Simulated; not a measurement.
# Mg: stress in a strained cell

Mg is deformed so: equal xy, yz and zx engineering shear strains of +1.5 %. What stress and forces result, by LAPW, PAW and all-electron datasets made for the crystal?

Method: DFT PBE, scalar-relativistic.

### Step 1. The starting structure

The structure is cubic, space group Im-3m (No. 229). The conventional cell has a = 2.953 Å, b = 2.953 Å, c = 2.953 Å, α = 90.00°, β = 90.00°, γ = 90.00°. Mg (site symmetry m-3m) is surrounded by 8 Mg at 2.56 Å.

Coordinates:

```
Mg
1.0
    -1.47650    1.47650    1.47650
     1.47650   -1.47650    1.47650
     1.47650    1.47650   -1.47650
Mg
1
Direct
  0.00000 0.00000 0.00000
```

### Step 2. The deformed structure

Space group Im-3m before, R-3m after.

### Step 3. Full-potential LAPW

Input file input.yaml:

```yaml
crystal:
  lattice:
    - [-1.4543525, 1.4765, 1.4765]
    - [1.4765, -1.4543525, 1.4765]
    - [1.4765, 1.4765, -1.4543525]
  atoms:
    - { symbol: Mg, position: [0.0, 0.0, 0.0] }
kpoints:
  mp_grid: { grid: [19, 19, 19] }
scf:
  occupations: { method: fermi_dirac, width: 0.03 }
hamiltonian:
  xc: pbe
  pseudopotentials: { kind: all_electron, lapw: { basis_error: 0.0005 } }
output:
  forces: true
  stress: true
  eigenvalues: true
```

Run with:

```console
$ dft run input.yaml --threads 1 --pin off --max-ram 2048MiB --backend cpu --events-out ev --progress --plain --runs-dir out
```

Log, shortened:

```text
LAPW: plane waves up to 7.616 Å⁻¹, error target 5.0e-4 eV per atom; small_component_spin mean_spin; Mg in spheres of 1.272 Å, 10 of its electrons in bands, Dirac shells []
[...]
Pseudopotentials: kind: all_electron
Pseudopotential: Mg, LAPW, valence charge 10, Koelling and Harmon's equation, gaussian nucleus
Functional definition: PBE
[...]
Crystal: 1 atoms, lattice volume = 12.873 Å³
Basis set: ecut = 220.96439112250619 eV, 87 PW (Γ), exchange–correlation at level 2
Bands: 9, of which v1, the nominal top of the filled ones, is band 5 counted from 1 (4 counted from 0)
Symmetry: 12 space group operations
Space group: R-3m (ITA 166), of the structure as read, at distance tolerance 2.3e-5 Å
k-points: 670 of 6859
[...]
SCF iter   1: F=—  HF=-5450.147801 eV  |F-HF|=—  |Δ(HF+E_count)|=         —  Δρ=1.51e-2  dr2=1.86e-2  ethr=1.86e-4  ⟨swp⟩=3.3  Hψ=48010  notcnv=0
[...]
SCF iter   5: F=-5450.133247 eV  HF=-5450.133247 eV  |F-HF|=4.51e-9  |Δ(HF+E_count)|=   2.51e-7  Δρ=3.07e-6  dr2=6.51e-10  ethr=6.69e-10  ⟨swp⟩=2.1  Hψ=15141  notcnv=0
[...]
SCF converged after 5 iterations
Free energy (F): -5450.133247 eV
[...]
E sigma→0 (E₀):  -5450.132760 eV
Entropy (-TS):   -0.000974 eV (-0.974 meV/atom)
Fermi energy:    11.504359 eV
[...]
--- Forces (eV/Å), atoms counted from 1 ---
  atom   1  Mg    -0.00000000    -0.00000000     0.00000000
[...]
--- Stress (GPa, compression-positive) ---
       62.642242      -1.924601      -1.924601
       -1.924601      62.642242      -1.924601
       -1.924601      -1.924601      62.642242
  P = ⅓ Tr σ = 62.6422 GPa (626.422 kbar)
--- Band table (eV; the first three rows and the last of 670) ---
  k-point 0: bands = ["-64.1592", "-30.7732", "-30.7698", "-30.7698", "1.6241", "28.7406", "28.7406", "29.1193", "31.7293"]
[...]
```

Run time: 11 s. Hardware: 1 thread of Intel Xeon 6975P-C (Granite Rapids), shared host; peak memory 0.48 GiB.

In short: pressure 62.64 GPa; no gap.

### Step 4. Frozen-core PAW

input.yaml, as its differences from that of step 3:

```diff
@@ -13,3 +13,3 @@
   xc: pbe
-  pseudopotentials: { kind: all_electron, lapw: { basis_error: 0.0005 } }
+  pseudopotentials: { kind: paw }
 output:
@@ -18 +18,6 @@
   eigenvalues: true
+  efg: { contact_densities: true }
+  write_density: true
+  write_potential: true
+  elf: true
+  volumetric_format: npy
```

Run with:

```console
$ dft run input.yaml --threads 1 --pin off --max-ram 2048MiB --backend cpu --events-out ev --progress --plain --runs-dir out
```

Log:

```text
Engine: dft
Pseudopotentials: kind: paw
Pseudopotential: Mg, paw, valence charge 10, recommended cutoff 420 eV (normal)
[... 1 set-up line as earlier in the session ...]
  parameter kappa = 0.804
  parameter beta = 0.06672455060314922
  exchange = pbe_x(kappa = kappa, mu = beta*pi^2/3)
  correlation = pbe_c(beta = beta)
Crystal: 1 atoms, lattice volume = 12.873 Å³
Basis set: ecut = 420 eV, 243 PW (Γ), exchange–correlation on 36×36×36 points (8 copies of the dense FFT grid, shifted against one another)
Bands: 9, of which v1, the nominal top of the filled ones, is band 5 counted from 1 (4 counted from 0)
[... 2 set-up lines as earlier in the session ...]
k-points: 670 of 6859
Non-local potential: Mg, projectors of the file, l = 0: 3, l = 1: 2, l = 2: 1
PAW form: soft (Blöchl's): semilocal exchange-correlation on the pseudo side does not see the compensation charge
PAW one-centre angular grid: Mg, 110 points (default); XC on 64 Gauss nodes
Initial density: superposition of atomic densities (neutral atoms: chi_scale 0, normalization atom), corrected by the library's trained network
Initial wavefunctions: pseudopotential atomic-orbital guess
Functional: x = pbe(κ = 0.804, μ = 0.2195149727645171), c = pbe(β = 0.06672455060314922)
SCF iter   1: F=—  HF=-1922.545436 eV  |F-HF|=—  |Δ(HF+E_count)|=         —  Δρ=1.22e-3  dr2=1.61e-4  ethr=1.77e-3  ⟨swp⟩=5.8  Hψ=42334  notcnv=0
preconditioner: auto → none  [metal: Δε(μ)=0.012 eV  Ē_g=14.295 eV  σ=0.030 eV  W_gap=0.10  n_scr=0 (ndim 8)  ℏωp=14.6 eV  f_vac=0.000  D(μ)=0.33/eV (n_scr^D=0)]
SCF iter   2: F=—  HF=-1922.545489 eV  |F-HF|=—  |Δ(HF+E_count)|=   5.31e-5  Δρ=5.06e-4  dr2=2.60e-5  ethr=1.61e-6  ⟨swp⟩=2.2  Hψ=14621  notcnv=0  defer=2
SCF iter   3: F=—  HF=-1922.545481 eV  |F-HF|=—  |Δ(HF+E_count)|=   7.87e-6  Δρ=1.21e-4  dr2=1.14e-6  ethr=2.60e-7  ⟨swp⟩=2.1  Hψ=6984  notcnv=0  defer=2
iter 4 did not close the SCF: its close was put off for the readings that it lacked (scf_convergence_deferred on its scf_iter line)
SCF iter   4: F=-1922.545481 eV  HF=-1922.545481 eV  |F-HF|=3.81e-8  |Δ(HF+E_count)|=   4.92e-7  Δρ=2.07e-5  dr2=1.59e-8  ethr=1.14e-8  ⟨swp⟩=2.0  Hψ=8637  notcnv=0  defer=2
iter 5 did not close the SCF: its close was put off for the readings that it lacked (scf_convergence_deferred on its scf_iter line)
SCF iter   5: F=-1922.545481 eV  HF=-1922.545481 eV  |F-HF|=1.09e-8  |Δ(HF+E_count)|=   8.68e-9  Δρ=1.01e-5  dr2=4.15e-9  ethr=1.59e-10  ⟨swp⟩=2.0  Hψ=9380  notcnv=0  defer=2
SCF iter   6: F=-1922.545481 eV  HF=-1922.545481 eV  |F-HF|=1.01e-9  |Δ(HF+E_count)|=   6.33e-9  Δρ=3.11e-6  dr2=3.85e-10  ethr=4.15e-11  ⟨swp⟩=4.9  Hψ=28363  notcnv=0
SCF 1 converged in 6 iterations: F = -1922.545481 eV  dr2 = 3.85e-10
SCF converged after 6 iterations
Free energy (F): -1922.545481 eV
Harris-Foulkes:  -1922.545481 eV  (|F-HF|=1.01e-9)
Internal energy: -1922.544504 eV  (E = F + TS)
E sigma→0 (E₀):  -1922.544992 eV
Entropy (-TS):   -0.000977 eV (-0.977 meV/atom)
Fermi energy:    11.975399 eV
--- Per-component energies (eV) ---
  E_band       = -293.365353
  E_kinetic    = 79.985954
  E_local      = -1373.978048  (includes V_loc(G=0)·N_el)
  E_nonlocal   = 96.100717
  E_hartree    = 484.129548
  E_xc         = -31.216768
  E_vxc        = -40.415511  (∫ρ·V_xc dr)
  E_paw        = -290.279766  (= ΣΔE_a)
  E_vpaw       = -23.318374  (= ΣTr[D̂ρ^β])
  E_aug_tail   = -0.000003  (compensation charges beyond the density's cutoff)
  E_ewald      = -887.286138
  E_smearing   = -0.000977  (= −TS)
  E_closure    = -0.000000  (closes the sum)
  Σ components = -1922.545481   (vs F -1922.545481, Δ=0.00e0)
--- Forces (eV/Å), atoms counted from 1 ---
  atom   1  Mg     0.00000000     0.00000000     0.00000000
  max |Σ_I F_I| component: 2.05e-32 eV/Å
--- Stress (GPa, compression-positive) ---
       62.707692      -1.925579      -1.925579
       -1.925579      62.707692      -1.925579
       -1.925579      -1.925579      62.707692
  P = ⅓ Tr σ = 62.7077 GPa (627.077 kbar)
--- PAW observables at the nuclei: V_zz in 10²¹ V/m², potentials from the cell's mean, atoms counted from 1 ---
  atom   1  Mg V_zz =    -0.010057   η = 0.0000   by run symmetry: allowed
            electrostatic potential = -1105.824765 V   contact ρ = 7802.709036 e/Å³
--- Band table (eV; the first three rows and the last of 670) ---
  k-point 0: bands = ["-63.6582", "-30.2641", "-30.2610", "-30.2610", "2.0943", "29.2116", "29.2116", "29.5911", "32.2012"]
  k-point 1: bands = ["-63.6570", "-30.2704", "-30.2640", "-30.2611", "2.1906", "28.1967", "28.6950", "29.3970", "31.4399"]
  k-point 2: bands = ["-63.6536", "-30.2909", "-30.2703", "-30.2613", "2.4779", "25.9152", "27.6481", "29.0862", "30.5074"]
  k-point 669: bands = ["-63.5797", "-30.4522", "-30.4513", "-30.4252", "15.2891", "15.8994", "18.0819", "18.1339", "18.6234"]
```

It took 3.7 s on 1 thread of Intel Xeon 6975P-C (Granite Rapids), shared host; peak memory 0.43 GiB.

This run gives: pressure 62.71 GPa; no gap.

The fields are shown in the conventional cell of this run's space group, carried over from its grid by interpolation.

Density in a lattice plane of the grid's cell (edges 4.14 and 2.60 Å, at 0.000 of the third edge), which holds Mg.

Values in e/Å³, 8 rows by 12 columns:
```
14.45  5.70  0.53  0.19  0.19  0.19  0.19  0.19  0.19  0.19  0.53  5.70
 1.54  0.64  0.21  0.19  0.19  0.19  0.18  0.19  0.19  0.19  0.21  0.64
 0.20  0.19  0.18  0.19  0.19  0.18  0.18  0.18  0.19  0.19  0.18  0.19
 0.18  0.18  0.19  0.19  0.19  0.18  0.18  0.18  0.19  0.19  0.19  0.18
 0.20  0.19  0.18  0.19  0.19  0.18  0.18  0.18  0.19  0.19  0.18  0.19
 1.54  0.64  0.21  0.19  0.19  0.19  0.18  0.19  0.19  0.19  0.21  0.64
14.45  5.70  0.53  0.19  0.19  0.19  0.19  0.19  0.19  0.19  0.53  5.70
31.41 13.07  1.08  0.19  0.19  0.19  0.19  0.19  0.19  0.19  1.08 13.07
```
Columns run along the first of these edges and rows up along the second, over one cell in 12 and 8 even steps from the bottom left corner. Atoms in the plane (fractional): Mg at (0.00, 0.00).

ELF in the same plane.

Values, 8 rows by 12 columns:
```
0.35 0.41 0.14 0.26 0.61 0.61 0.58 0.61 0.61 0.26 0.14 0.41
0.27 0.17 0.12 0.45 0.61 0.53 0.46 0.53 0.61 0.45 0.12 0.17
0.12 0.17 0.41 0.62 0.61 0.48 0.39 0.48 0.61 0.62 0.41 0.17
0.41 0.49 0.61 0.66 0.62 0.47 0.37 0.47 0.62 0.66 0.61 0.49
0.12 0.17 0.41 0.62 0.61 0.48 0.39 0.48 0.61 0.62 0.41 0.17
0.27 0.17 0.12 0.45 0.61 0.53 0.46 0.53 0.61 0.45 0.12 0.17
0.35 0.41 0.14 0.26 0.61 0.61 0.58 0.61 0.61 0.26 0.14 0.41
0.19 0.37 0.21 0.20 0.60 0.65 0.63 0.65 0.60 0.20 0.21 0.37
```
Columns run along the first of these edges and rows up along the second, over one cell in 12 and 8 even steps from the bottom left corner. Atoms in the plane (fractional): Mg at (0.00, 0.00).

Both are smooth fields of the valence electrons: close to the nuclei they are not physical.

The highest ELF values outside the cores: 0.66 between the atoms, 1.6 Å from Mg.

### Step 5. Datasets made for this crystal

input.yaml, as its differences from that of step 4:

```diff
@@ -13,3 +13,3 @@
   xc: pbe
-  pseudopotentials: { kind: paw }
+  pseudopotentials: { kind: all_electron, datasets: crystal }
 output:
@@ -19,5 +19 @@
   efg: { contact_densities: true }
-  write_density: true
-  write_potential: true
-  elf: true
-  volumetric_format: npy
```

Run with:

```console
$ dft run input.yaml --threads 1 --pin off --max-ram 2048MiB --backend cpu --events-out ev --progress --plain --runs-dir out
```

Log, shortened:

```text
[...]
[... 1 set-up line as earlier in the session ...]
Pseudopotential: Mg, paw, valence charge 10, recommended cutoff 160 eV (normal), Koelling and Harmon's equation, gaussian nucleus
[... 1 set-up line as earlier in the session ...]
[...]
Crystal: 1 atoms, lattice volume = 12.873 Å³
Basis set: ecut = 160 eV, 55 PW (Γ), exchange–correlation on 24×24×24 points (8 copies of the dense FFT grid, shifted against one another)
Bands: 5, of which v1, the nominal top of the filled ones, is band 1 counted from 1 (0 counted from 0)
[... 2 set-up lines as earlier in the session ...]
k-points: 670 of 6859
[...]
SCF iter   1: F=—  HF=-5450.141494 eV  |F-HF|=—  |Δ(HF+E_count)|=         —  Δρ=2.08e-2  dr2=5.46e-2  ethr=2.66e-3  ⟨swp⟩=3.0  Hψ=21050  notcnv=0
[...]
Fermi energy:    11.504374 eV
[...]
  The terms above E_closure are by the made datasets' own strengths, without shells solved beside the bands.
--- Forces (eV/Å), atoms counted from 1 ---
  atom   1  Mg    -0.00000000     0.00000000     0.00000000
[...]
--- Stress (GPa, compression-positive) ---
       62.642248      -1.924571      -1.924571
       -1.924571      62.642248      -1.924571
       -1.924571      -1.924571      62.642248
  P = ⅓ Tr σ = 62.6422 GPa (626.422 kbar)
  It holds what live shells' own plane waves past their cutoff add
--- PAW observables at the nuclei: V_zz in 10²¹ V/m², potentials from the cell's mean, atoms counted from 1 ---
  atom   1  Mg V_zz =    -0.001334   η = 0.0000   by run symmetry: allowed
            electrostatic potential = -1105.638633 V   contact ρ = 7807.005035 e/Å³
--- Band table (eV; the first three rows and the last of 670) ---
  k-point 0: bands = ["1.6241", "28.7410", "28.7410"]
[...]
```

It took 4.8 s on 1 thread of Intel Xeon 6975P-C (Granite Rapids), shared host; peak memory 0.38 GiB.

Read from it: pressure 62.64 GPa; no gap.

### Step 6. Side by side

Stress (GPa, compression positive):

| method | xx | yy | zz | yz | xz | xy |
| --- | --- | --- | --- | --- | --- | --- |
| LAPW | 62.64 | 62.64 | 62.64 | -1.92 | -1.92 | -1.92 |
| PAW | 62.71 | 62.71 | 62.71 | -1.93 | -1.93 | -1.93 |
| crystal datasets | 62.64 | 62.64 | 62.64 | -1.92 | -1.92 | -1.92 |

| method | pressure (GPa) | Vzz Mg (10²¹ V/m²) | SCF cycles, by the record's count | time |
| --- | --- | --- | --- | --- |
| LAPW | 62.64 | – | 5 | 11 s |
| PAW | 62.71 | -0.01 | 6 | 3.7 s |
| crystal datasets | 62.64 | 0.00 | 5 | 4.8 s |

### Step 7. Summary of results

```
                                 quantity                                              value
                                 pressure  LAPW 62.64, PAW 62.71, crystal datasets 62.64 GPa
largest shear or deviatoric stress (LAPW)                                           1.92 GPa
```

The largest part of the stress beyond the pressure is 1.92 GPa in size. No run of the undeformed cell stands beside it, so pressure and stress hold what the given cell had before the change, as far as its symmetry allows. PAW: stress within 0.07 GPa of LAPW. Crystal datasets: stress within 0.01 GPa of LAPW.
